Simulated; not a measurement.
# AsH2 (doublet): inputs that go wrong at angle H2–As1–H3 = 90.7°

3 inputs are run for AsH2 (doublet) as typed; the log has to tell whether the result can be used and what must change.

Method: the settings change from run to run; program: unnamed code, Gaussian basis.

11 further runs of the same task are left out: 7 that didn't finish, 4 set aside as unsound or not needed.

## Step 1: The system

The geometry derives from a PBE0/def2-TZVP stationary point (not a proven minimum). One angle is set to the value named; bond lengths are kept. No spin-orbit coupling is included. The filled d shell of As may be among the frozen orbitals whatever the setting's name suggests; the logs give the count.

3 atoms, charge 0, spin multiplicity 2.

Atoms are counted from 1 here; the program's logs count them from 0.

Bond lengths: As1–H2 1.526 Å, As1–H3 1.526 Å. Angles: H2–As1–H3 90.7°.

## Step 2: Attempt 1

in.yaml

```yaml
crystal:
  periodic: [false, false, false]
  atoms:
    - {symbol: As, position_ang: [0.000000, -0.028104, 0.000000]}
    - {symbol: H, position_ang: [0.000000, 1.044500, -1.085897]}
    - {symbol: H, position_ang: [0.000000, 1.044492, 1.085904]}
basis:
  gaussian: {orbitals: cc-pVDZ, fitting: {mean_field: def2-universal-jkfit}}
magnetization: {spin_polarized: false, initial_magnetization: 1}
correlation: {method: ccsd_t, frozen_orbitals: {As: 9}}
accuracy: high
output: {forces: true}
```

Launch:

```bash
dft run in.yaml --threads 1 --pin off --events-out ev --progress --plain --max-ram 2393MiB
```

Standard output:

```text
Functional definition: HF
  name "HF"
  cite "Fock, Z. Phys. 61, 126 (1930) doi:10.1007/BF01340294"
  parent pbe
  exchange = exact_x
  correlation = 0
Error: "frozen_orbitals" has no count for H
```

Run time: 0.06 s. Hardware: 1 thread of Intel Xeon at 2.50GHz, shared host.

Diagnosis: The run was refused. The frozen-orbital counts are incomplete or too large. Fix: leave frozen_orbitals out, or give each element a count that its core has.

## Step 3: Attempt 2

in.yaml

```yaml
crystal:
  periodic: [false, false, false]
  atoms:
    - {symbol: As, position_ang: [0.000000, -0.028104, 0.000000]}
    - {symbol: H, position_ang: [0.000000, 1.044500, -1.085897]}
    - {symbol: H, position_ang: [0.000000, 1.044492, 1.085904]}
basis:
  gaussian: {orbitals: def2-mTZVP}
magnetization: {spin_polarized: false, initial_magnetization: 5}
hamiltonian: {pseudopotentials: {relativity: none}}
correlation: {method: mp2, electrons: outside_noble_gas}
```

The command is unchanged.

Standard output:

```text
Functional definition: HF
  name "HF"
  cite "Fock, Z. Phys. 61, 126 (1930) doi:10.1007/BF01340294"
  parent pbe
  exchange = exact_x
  correlation = 0
447 factors; integrals over basis functions are off by at most 4.3e-4 eV
mean field evaluation 1: about -60812.5310 eV, gradient 1.2e1 eV
mean field evaluation 2: about -60812.5335 eV, gradient 1.2e1 eV
mean field evaluation 4: about -60814.0640 eV, gradient 1.7e0 eV
mean field evaluation 8: about -60814.0886 eV, gradient 5.1e-3 eV
mean field -60814.08858176 eV, -2234.8765341098 hartree, gradient 3.7e-6 eV, S^2 8.750000; 0 other end points of the search recorded, 0 dependent functions left out
mean field evaluation 16: about -60814.1897 eV, gradient 3.8e-1 eV
14 core orbitals not correlated: weight in the atoms' cores, before any rotation towards them, 1.000 or more for the frozen orbitals, at most 0.000 for the correlated occupied ones
reference -60814.08858176 eV, -2234.8765341098 hartree; 6, 1 occupied and 22, 27 virtual orbitals, 447 factors
second order -1.75807093 eV of doubles, -0.05706584 eV of singles
Total energy: -60815.90371853 eV, -2234.9432391559 hartree
```

It took 1.6 s on 1 thread of Intel Xeon at 2.50GHz, shared host.

Diagnosis: The run converged, which proves nothing about the input. Far too many unpaired electrons are asked for. Its energy belongs to the state of multiplicity 6, not to the doublet that was meant. Cure: set initial_magnetization to that of the wanted state.

## Step 4: Attempt 3

in.yaml

```yaml
crystal:
  periodic: [false, false, false]
  atoms:
    - {symbol: As, position_ang: [0.000000, -0.028104, 0.000000]}
    - {symbol: H, position_ang: [0.000000, 1.044500, -1.085897]}
    - {symbol: H, position_ang: [0.000000, 1.044492, 1.085904]}
basis:
  gaussian: {orbitals: cc-pVDZ}
magnetization: {spin_polarized: false, initial_magnetization: 1}
correlation: {method: fic_mrcisd_q, electrons: outside_noble_gas, active_space: {window: {electrons: 3, orbitals: 3}, states: [{multiplicity: 2, irrep: Sigma, weights: [1]}]}}
```

The command is unchanged.

Standard output:

```text
Functional definition: HF
  name "HF"
  cite "Fock, Z. Phys. 61, 126 (1930) doi:10.1007/BF01340294"
  parent pbe
  exchange = exact_x
  correlation = 0
the irreps are read with x along [1.000, -0.000, 0.000], y along [0.000, 0.000, -1.000] and z along [0.000, 1.000, 0.000] of the geometry given
713 factors; integrals over basis functions are off by at most 2.5e-7 eV
mean field evaluation 1: about -60825.5078 eV, gradient 6.8e0 eV
mean field evaluation 2: about -60825.5178 eV, gradient 6.8e0 eV
mean field evaluation 4: about -60825.7932 eV, gradient 4.1e-1 eV
mean field evaluation 8: about -60825.7944 eV, gradient 4.4e-5 eV
mean field -60825.79439675 eV, -2235.3067148761 hartree, gradient 1.8e-6 eV, S^2 0.750000; 0 other end points of the search recorded, 0 dependent functions left out
reference -60825.79439675 eV, -2235.3067148761 hartree; 18, 17 occupied and 19, 20 virtual orbitals, 713 factors
Error: the irrep Sigma is not accepted for these orbitals, which take A1, B1, B2, A2, or 1 to 4
```

Run time: 1.3 s. Hardware: 1 thread of Intel Xeon at 2.50GHz, shared host.

Diagnosis: The run stopped with an error. The symmetry label isn't in the molecule's group. Fix: name an irrep that the log lists.

## Step 5: Summary

| attempt | level | ended | cause | time |
| --- | --- | --- | --- | --- |
| 1 | CCSD(T) on ROHF/cc-pVDZ | refused | the frozen-orbital counts are incomplete or too large | 0.06 s |
| 2 | MP2 on ROHF/def2-mTZVP | converged | far too many unpaired electrons are asked for | 1.6 s |
| 3 | MRCISD+Q(3,3)/cc-pVDZ | stopped by an error | the symmetry label isn't in the molecule's group | 1.3 s |

1 refused, 1 converged, 1 stopped by an error. The input that converges on a wrong geometry or spin is the dangerous one: no error points at it, so geometry and ⟨S²⟩ have to be checked.
